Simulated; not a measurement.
# ZrF: one candidate of a structure search, part 4 of 4

Where does this trial cell of ZrF go when cell and atoms are let free?

DFT PBE+D3(BJ), scalar-relativistic, plane waves, PAW.

### 6 A run with other settings

input.yaml

```yaml
crystal:
  lattice:
    - [3.1450038968, 0.0, 0.0]
    - [-1.5725019484, 2.7236532696, 0.0]
    - [0.0, 0.0, 7.5102634427]
  atoms:
    - { symbol: Zr, position: [0.6666666667, 0.3333333333, 0.1675135992] }
    - { symbol: Zr, position: [0.3333333333, 0.6666666667, 0.8324864008] }
    - { symbol: F, position: [0.6666666667, 0.3333333333, 0.6485006547] }
    - { symbol: F, position: [0.3333333333, 0.6666666667, 0.3514993453] }
basis:
  ecutwfc: 420
kpoints:
  mp_grid: { grid: [18, 18, 6] }
hamiltonian:
  xc: pbe
  dispersion: d3bj
scf:
  occupations: { method: gaussian, width: 0.1 }
  convergence: { dr2_threshold: 1.0e-20 }
  max_iter: 100
output:
  forces: true
  eigenvalues: true
  stress: true
```

Command:

```sh
$ dft run input.yaml --threads 1 --pin off --max-ram 2560MiB --backend cpu --events-out ev --progress --plain --runs-dir out
```

The log of the run, cut to the lines that bear on the results:

```text
Warning: RAYON_NUM_THREADS=1 ignored (pool sized by the plan → 1); use --threads N
[...]
Pseudopotentials: kind: paw
Pseudopotential: Zr, paw, valence charge 12, recommended cutoff 420 eV (normal), Zr.paw
Pseudopotential: F, paw, valence charge 7, recommended cutoff 420 eV (normal), F.paw
Functional definition: PBE
[...]
Crystal: 4 atoms, lattice volume = 64.332 Å³
[...]
  atom   1  Zr     0.00000000     0.00000000     0.00037780
  atom   2  Zr     0.00000000    -0.00000000    -0.00037780
  atom   3  F     -0.00000000    -0.00000000     0.00042664
  atom   4  F      0.00000000     0.00000000    -0.00042664
[...]
--- Stress (GPa, compression-positive) ---
        0.026112       0.000000       0.000000
        0.000000       0.026112      -0.000000
        0.000000       0.000000       0.029102
  P = ⅓ Tr σ = 0.0271 GPa (0.271 kbar)
--- Band table (eV; the first three rows and the last of 202) ---
[... band rows left out ...]
[...]
```

Wall time 26 s (1 thread of Arm Neoverse V1, shared host); peak memory 0.49 GiB.

### 7 Can this result be trusted?

The program finished normally. Convergence says nothing about whether the input makes sense.

Look at the input: scf.convergence.dr2_threshold is 1.0e-20. What could go wrong: threshold needlessly tight. Here it did no harm, as the sound run's energy shows (within 1 meV an atom).

The way back: delete scf.convergence.dr2_threshold (the default then holds).

```tsv
run	ending	energy change	pressure (GPa)	gap (eV)	force (eV/Å)	cycles	time
step 5	converged	0	0.0	0.00	0.00	-	2.2 min
altered	converged	0.0 meV/atom	0.0	0.00	0.00	18	26 s
```

With the changed convergence setting the energy agrees within 0.5 meV/atom.

### 8 Summary of results

The summary covers parts 1 to 4. Changes of volume or cell count from the first structure of part 1.

```
                                                              quantity                                                                       value
                                symmetry at the end (tolerance 0.05 Å)                                                 space group P-3m1 (No. 164)
                                                     conventional cell  a = 3.145 Å, b = 3.145 Å, c = 7.510 Å, α = 90.00°, β = 90.00°, γ = 120.00°
                                                                volume                                                               16.08 Å³/atom
energy over the elements (uncorrected; H, N, O, F and Cl as molecules)                                                               -2.17 eV/atom
                                                       gap on the mesh                                                                none (metal)
```

The space group P-3m1 (No. 164) is kept, and the volume per atom shrinks by 34.6 % from the first guess. A negative formation energy is needed for stability but isn't enough; other structures and compounds were not set against it here. No finished test with a distortion of lower symmetry is shown, so the end may be a saddle point. Other magnetic orders were not searched.
